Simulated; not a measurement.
# CdF2: an energy map of one atom

The task, for CdF2: map the energy of atom 1 (Cd) over a plane.

Method: DFT PBE, scalar-relativistic, plane waves, PAW.

**1. The system as given**

Symmetry: Fm-3m, No. 225, cubic system. The conventional cell has a = 5.388 Å, b = 5.388 Å, c = 5.388 Å, α = 90.00°, β = 90.00°, γ = 90.00°. Cd (site symmetry m-3m) is surrounded by 8 F at 2.33 Å. F (site symmetry -43m) has 4 Cd at 2.33 Å in its first shell of neighbours.

Structure file:

```
Cd F
1.0
     0.00000    2.69400    2.69400
     2.69400    0.00000    2.69400
     2.69400    2.69400    0.00000
Cd F
1 2
Direct
  0.00000 0.00000 0.00000
  0.25000 0.25000 0.25000
  0.75000 0.75000 0.75000
```

No relaxation comes first: the listed cell is the starting point.

**2. Zero of energy**

The reference gives a free energy of -9872.1355 eV, pressure 5.46 GPa, largest force 0.000 eV/Å and gap on the mesh 3.10 eV. It was computed beforehand with the settings of the runs below.

**3. Next: an energy map of one atom**

Atom 1 (Cd) is moved by p along (0.000, 1.000, 0.000) and q along (0.000, 0.000, 1.000) (Å), all else fixed; its images in the other cells move with it. Points alike by symmetry are run once.

**4. Point p = -0.600, q = -0.600**

Input file input.yaml:

```yaml
crystal:
  lattice:
    - [0.0, 2.694, 2.694]
    - [2.694, 0.0, 2.694]
    - [2.694, 2.694, 0.0]
  atoms:
    - { symbol: Cd, position: [-0.2227171492, 0.0, 0.0] }
    - { symbol: F, position: [0.25, 0.25, 0.25] }
    - { symbol: F, position: [0.75, 0.75, 0.75] }
basis:
  ecutwfc: 420
kpoints:
  mp_grid: { grid: [8, 8, 8] }
hamiltonian:
  xc: pbe
scf:
  occupations: { method: gaussian, width: 0.05 }
output:
  forces: true
  stress: true
  eigenvalues: true
```

The run is started by

```bash
$ dft run input.yaml --threads 1 --pin off --max-ram 2560MiB --backend cpu --events-out ev --progress --plain --runs-dir out
```

The log of the run, shortened:

```text
Warning: RAYON_NUM_THREADS=1 ignored (pool sized by the plan → 1); use --threads N
[...]
Pseudopotentials: kind: paw
Pseudopotential: Cd, paw, valence charge 20, recommended cutoff 420 eV (normal), Cd.paw
Pseudopotential: F, paw, valence charge 7, recommended cutoff 420 eV (normal), F.paw
Functional definition: PBE
[...]
Crystal: 3 atoms, lattice volume = 39.104 Å³
Basis set: ecut = 420 eV, 749 PW (Γ), exchange–correlation on 54×54×54 points (8 copies of the dense FFT grid, shifted against one another)
Bands: 21, of which v1, the nominal top of the filled ones, is band 17 counted from 1 (16 counted from 0)
Symmetry: 4 space group operations
Space group: Imm2 (ITA 44), of the structure as read, at distance tolerance 3.4e-5 Å
k-points: 95 of 512 (time reversal used)
[...]
SCF iter   1: F=—  HF=-9867.869396 eV  |F-HF|=—  |Δ(HF+E_count)|=         —  Δρ=4.64e-3  dr2=3.34e-3  ethr=1.77e-3  ⟨swp⟩=6.4  Hψ=9164  notcnv=0
[...]
SCF iter   6: F=-9867.873153 eV  HF=-9867.873153 eV  |F-HF|=2.36e-8  |Δ(HF+E_count)|=   4.43e-7  Δρ=1.41e-5  dr2=2.93e-8  ethr=2.94e-10  ⟨swp⟩=5.0  Hψ=8200  notcnv=0
[...]
SCF converged after 6 iterations
Free energy (F): -9867.873153 eV
[...]
E sigma→0 (E₀):  -9867.873153 eV
Fermi energy:    9.012529 eV
[...]
--- Forces (eV/Å), atoms counted from 1 ---
  atom   1  Cd     0.00000000    10.59813686    10.59813686
  atom   2  F      9.91167733    -5.29920987    -5.29920987
  atom   3  F     -9.91167733    -5.29920987    -5.29920987
[...]
--- Stress (GPa, compression-positive) ---
      115.467518       0.000000      -0.000000
        0.000000      37.180214      32.267704
       -0.000000      32.267704      37.180214
  P = ⅓ Tr σ = 63.2760 GPa (632.760 kbar)
--- Band table (eV; the first three rows and the last of 95) ---
  k-point 0: bands = ["-91.7763", "-52.9688", "-52.9410", "-52.9318", "-15.1802", "-14.3907", "0.2351", "0.4202", "0.4631", "1.1351", "1.2886", "4.3637", "5.3179", "6.2196", "6.3041", "6.5932", "6.9804", "9.9822", "18.9666", "21.1432", "21.4014"]
[...]
```

Wall time 6.1 s (1 thread of Arm Neoverse V1, shared host); peak memory 0.35 GiB.

**5. At p = -0.600, q = 0.000**

input.yaml, as its differences from that of step 4:

```diff
@@ -6,3 +6,3 @@
   atoms:
-    - { symbol: Cd, position: [-0.2227171492, 0.0, 0.0] }
+    - { symbol: Cd, position: [-0.1113585746, 0.1113585746, -0.1113585746] }
     - { symbol: F, position: [0.25, 0.25, 0.25] }
```

The run is started by

```bash
$ dft run input.yaml --threads 1 --pin off --max-ram 2560MiB --backend cpu --events-out ev --progress --plain --runs-dir out
```

The log of the run, shortened:

```text
Warning: RAYON_NUM_THREADS=1 ignored (pool sized by the plan → 1); use --threads N
[...]
[... 4 set-up lines as earlier in the session ...]
[...]
Crystal: 3 atoms, lattice volume = 39.104 Å³
Basis set: ecut = 420 eV, 749 PW (Γ), exchange–correlation on 54×54×54 points (8 copies of the dense FFT grid, shifted against one another)
Bands: 21, of which v1, the nominal top of the filled ones, is band 17 counted from 1 (16 counted from 0)
Symmetry: 8 space group operations
Space group: I4mm (ITA 107), of the structure as read, at distance tolerance 3.4e-5 Å
k-points: 59 of 512 (time reversal used)
[...]
SCF iter   1: F=—  HF=-9871.197477 eV  |F-HF|=—  |Δ(HF+E_count)|=         —  Δρ=2.80e-3  dr2=1.38e-3  ethr=1.77e-3  ⟨swp⟩=5.8  Hψ=5186  notcnv=0
[...]
SCF iter   6: F=-9871.199026 eV  HF=-9871.199026 eV  |F-HF|=4.88e-9  |Δ(HF+E_count)|=   1.86e-7  Δρ=8.15e-6  dr2=1.06e-8  ethr=2.94e-10  ⟨swp⟩=5.0  Hψ=5082  notcnv=0
[...]
SCF converged after 6 iterations
Free energy (F): -9871.199026 eV
[...]
E sigma→0 (E₀):  -9871.199026 eV
Fermi energy:    8.543138 eV
[...]
--- Forces (eV/Å), atoms counted from 1 ---
  atom   1  Cd    -0.00000000     2.93304192     0.00000000
  atom   2  F      0.00000000    -1.46659191    -0.00000000
  atom   3  F      0.00000000    -1.46659191     0.00000000
[...]
--- Stress (GPa, compression-positive) ---
       29.696119      -0.000000       0.000000
       -0.000000      10.453742       0.000000
        0.000000       0.000000      29.696119
  P = ⅓ Tr σ = 23.2820 GPa (232.820 kbar)
--- Band table (eV; the first three rows and the last of 59) ---
  k-point 0: bands = ["-91.7683", "-52.9886", "-52.8465", "-52.8465", "-14.6500", "-13.6874", "0.6596", "0.6596", "1.3666", "1.6687", "2.1661", "5.2919", "5.2919", "5.5179", "5.5179", "5.9404", "6.1334", "9.7949", "19.3198", "20.3816", "20.3816"]
[...]
```

It took 3.9 s on 1 thread of Arm Neoverse V1, shared host; peak memory 0.33 GiB.

**6. At p = -0.600, q = -0.300**

input.yaml, as its differences from that of step 5:

```diff
@@ -6,3 +6,3 @@
   atoms:
-    - { symbol: Cd, position: [-0.1113585746, 0.1113585746, -0.1113585746] }
+    - { symbol: Cd, position: [-0.1670378619, 0.0556792873, -0.0556792873] }
     - { symbol: F, position: [0.25, 0.25, 0.25] }
```

The run is started by

```bash
$ dft run input.yaml --threads 1 --pin off --max-ram 2560MiB --backend cpu --events-out ev --progress --plain --runs-dir out
```

The log of the run, shortened:

```text
Warning: RAYON_NUM_THREADS=1 ignored (pool sized by the plan → 1); use --threads N
[...]
[... 4 set-up lines as earlier in the session ...]
[...]
Crystal: 3 atoms, lattice volume = 39.104 Å³
Basis set: ecut = 420 eV, 749 PW (Γ), exchange–correlation on 54×54×54 points (8 copies of the dense FFT grid, shifted against one another)
Bands: 21, of which v1, the nominal top of the filled ones, is band 17 counted from 1 (16 counted from 0)
Symmetry: 2 space group operations
Space group: Cm (ITA 8), of the structure as read, at distance tolerance 3.4e-5 Å
k-points: 150 of 512 (time reversal used)
[...]
SCF iter   1: F=—  HF=-9870.354020 eV  |F-HF|=—  |Δ(HF+E_count)|=         —  Δρ=3.19e-3  dr2=1.71e-3  ethr=1.77e-3  ⟨swp⟩=5.8  Hψ=13342  notcnv=0
[...]
SCF iter   6: F=-9870.356418 eV  HF=-9870.356418 eV  |F-HF|=1.77e-8  |Δ(HF+E_count)|=   2.22e-7  Δρ=1.29e-5  dr2=3.96e-8  ethr=2.94e-10  ⟨swp⟩=5.0  Hψ=12978  notcnv=0
[...]
SCF converged after 6 iterations
Free energy (F): -9870.356418 eV
[...]
E sigma→0 (E₀):  -9870.356418 eV
Fermi energy:    8.629734 eV
[...]
--- Forces (eV/Å), atoms counted from 1 ---
  atom   1  Cd     0.00000000     4.84433536     5.63093259
  atom   2  F      3.82579938    -2.42232531    -2.81564787
  atom   3  F     -3.82579938    -2.42232531    -2.81564787
[...]
--- Stress (GPa, compression-positive) ---
       50.778743       0.000000       0.000000
        0.000000      17.118889      17.170344
        0.000000      17.170345      33.767215
  P = ⅓ Tr σ = 33.8883 GPa (338.883 kbar)
--- Band table (eV; the first three rows and the last of 150) ---
  k-point 0: bands = ["-91.7553", "-52.9643", "-52.8668", "-52.8462", "-14.7888", "-13.8852", "0.5572", "0.6019", "1.0492", "1.5581", "1.8039", "4.9836", "5.4324", "5.8001", "5.8108", "6.1928", "6.2819", "9.8143", "19.1161", "20.6164", "20.7686"]
[...]
```

Wall time 9.4 s (1 thread of Arm Neoverse V1, shared host); peak memory 0.39 GiB.

**7. p = -0.300, q = 0.000**

input.yaml, as its differences from that of step 6:

```diff
@@ -6,3 +6,3 @@
   atoms:
-    - { symbol: Cd, position: [-0.1670378619, 0.0556792873, -0.0556792873] }
+    - { symbol: Cd, position: [-0.0556792873, 0.0556792873, -0.0556792873] }
     - { symbol: F, position: [0.25, 0.25, 0.25] }
```

The run is started by

```bash
$ dft run input.yaml --threads 1 --pin off --max-ram 2560MiB --backend cpu --events-out ev --progress --plain --runs-dir out
```

The log of the run, shortened:

```text
[...]
SCF converged after 6 iterations
Free energy (F): -9871.895283 eV
[...]
E sigma→0 (E₀):  -9871.895283 eV
Fermi energy:    8.084259 eV
[...]
--- Forces (eV/Å), atoms counted from 1 ---
  atom   1  Cd    -0.00000000     1.59980336     0.00000000
  atom   2  F     -0.00000000    -0.79993704    -0.00000000
  atom   3  F      0.00000000    -0.79993704     0.00000000
[...]
--- Stress (GPa, compression-positive) ---
       11.683755      -0.000000       0.000000
       -0.000000       7.452286       0.000000
        0.000000       0.000000      11.683755
  P = ⅓ Tr σ = 10.2733 GPa (102.733 kbar)
--- Band table (eV; the first three rows and the last of 59) ---
  k-point 0: bands = ["-91.8909", "-53.0313", "-52.9892", "-52.9892", "-14.4345", "-13.3731", "0.7516", "0.7516", "0.9580", "1.8800", "2.0806", "5.4299", "5.4299", "5.7411", "5.8625", "5.8625", "5.9794", "9.5922", "19.1793", "19.4758", "19.4758"]
[...]
```

Run time: 3.8 s. Hardware: 1 thread of Arm Neoverse V1, shared host; peak memory 0.33 GiB.

**8. Point p = -0.300, q = -0.300**

input.yaml, as its differences from that of step 7:

```diff
@@ -6,3 +6,3 @@
   atoms:
-    - { symbol: Cd, position: [-0.0556792873, 0.0556792873, -0.0556792873] }
+    - { symbol: Cd, position: [-0.1113585746, 0.0, 0.0] }
     - { symbol: F, position: [0.25, 0.25, 0.25] }
```

The run is started by

```bash
$ dft run input.yaml --threads 1 --pin off --max-ram 2560MiB --backend cpu --events-out ev --progress --plain --runs-dir out
```

The log of the run, shortened:

```text
Warning: RAYON_NUM_THREADS=1 ignored (pool sized by the plan → 1); use --threads N
[...]
[... 4 set-up lines as earlier in the session ...]
[...]
Crystal: 3 atoms, lattice volume = 39.104 Å³
Basis set: ecut = 420 eV, 749 PW (Γ), exchange–correlation on 54×54×54 points (8 copies of the dense FFT grid, shifted against one another)
Bands: 21, of which v1, the nominal top of the filled ones, is band 17 counted from 1 (16 counted from 0)
[... 2 set-up lines as earlier in the session ...]
k-points: 95 of 512 (time reversal used)
[...]
SCF iter   1: F=—  HF=-9871.499897 eV  |F-HF|=—  |Δ(HF+E_count)|=         —  Δρ=1.87e-3  dr2=4.84e-4  ethr=1.77e-3  ⟨swp⟩=5.9  Hψ=8285  notcnv=0
[...]
SCF iter   6: F=-9871.501360 eV  HF=-9871.501360 eV  |F-HF|=4.20e-9  |Δ(HF+E_count)|=   1.56e-7  Δρ=8.14e-6  dr2=1.46e-8  ethr=2.94e-10  ⟨swp⟩=5.0  Hψ=8114  notcnv=0
[...]
SCF converged after 6 iterations
Free energy (F): -9871.501360 eV
[...]
E sigma→0 (E₀):  -9871.501360 eV
Fermi energy:    8.166365 eV
[...]
--- Forces (eV/Å), atoms counted from 1 ---
  atom   1  Cd     0.00000000     2.62287568     2.62287568
  atom   2  F      1.51271978    -1.31151365    -1.31151365
  atom   3  F     -1.51271978    -1.31151365    -1.31151365
[...]
--- Stress (GPa, compression-positive) ---
       21.597160       0.000000      -0.000000
        0.000000      14.166110       9.270137
       -0.000000       9.270137      14.166110
  P = ⅓ Tr σ = 16.6431 GPa (166.431 kbar)
--- Band table (eV; the first three rows and the last of 95) ---
  k-point 0: bands = ["-91.8481", "-52.9852", "-52.9742", "-52.9413", "-14.5305", "-13.5135", "0.6728", "0.8023", "0.8411", "1.8064", "1.9455", "5.3241", "5.6149", "5.8160", "5.8293", "5.9559", "6.0150", "9.6319", "19.0537", "19.7876", "19.9191"]
[...]
```

Run time: 6 s. Hardware: 1 thread of Arm Neoverse V1, shared host; peak memory 0.35 GiB.

**9. All points together**

Energy above the undisturbed cell in eV/cell; points alike by symmetry are filled in, and a dash was not computed:

| p \ q | -0.600 | -0.300 | 0.000 | 0.300 | 0.600 |
| --- | --- | --- | --- | --- | --- |
| -0.600 | 4.262 | 1.779 | 0.936 | 1.779 | 4.262 |
| -0.300 | 1.779 | 0.634 | 0.240 | 0.634 | 1.779 |
| 0.000 | 0.936 | 0.240 | 0.000 | 0.240 | 0.936 |
| 0.300 | 1.779 | 0.634 | 0.240 | 0.634 | 1.779 |
| 0.600 | 4.262 | 1.779 | 0.936 | 1.779 | 4.262 |

Pressure in GPa:

```csv
p \ q,-0.600,-0.300,0.000,0.300,0.600
-0.600,63.3,33.9,23.3,33.9,63.3
-0.300,33.9,16.6,10.3,16.6,33.9
0.000,23.3,10.3,5.5,10.3,23.3
0.300,33.9,16.6,10.3,16.6,33.9
0.600,63.3,33.9,23.3,33.9,63.3
```

Gap on the mesh in eV:

| p \ q | -0.600 | -0.300 | 0.000 | 0.300 | 0.600 |
| --- | --- | --- | --- | --- | --- |
| -0.600 | 1.94 | 2.37 | 2.50 | 2.37 | 1.94 |
| -0.300 | 2.37 | 2.93 | 3.02 | 2.93 | 2.37 |
| 0.000 | 2.50 | 3.02 | 3.10 | 3.02 | 2.50 |
| 0.300 | 2.37 | 2.93 | 3.02 | 2.93 | 2.37 |
| 0.600 | 1.94 | 2.37 | 2.50 | 2.37 | 1.94 |

**10. What came out**

| quantity | value |
| --- | --- |
| highest point | 4.262 eV/cell at (p, q) = (-0.600, -0.600) |
| lowest point away from the origin | 0.240 eV/cell at (-0.300, 0.000) |

What this shows: No computed point lies below the origin. The gap on the mesh runs from 1.94 to 3.10 eV over the map.

These are semilocal Kohn-Sham gaps, which aren't the measured quantity. Such gaps usually fall short of the measured ones.
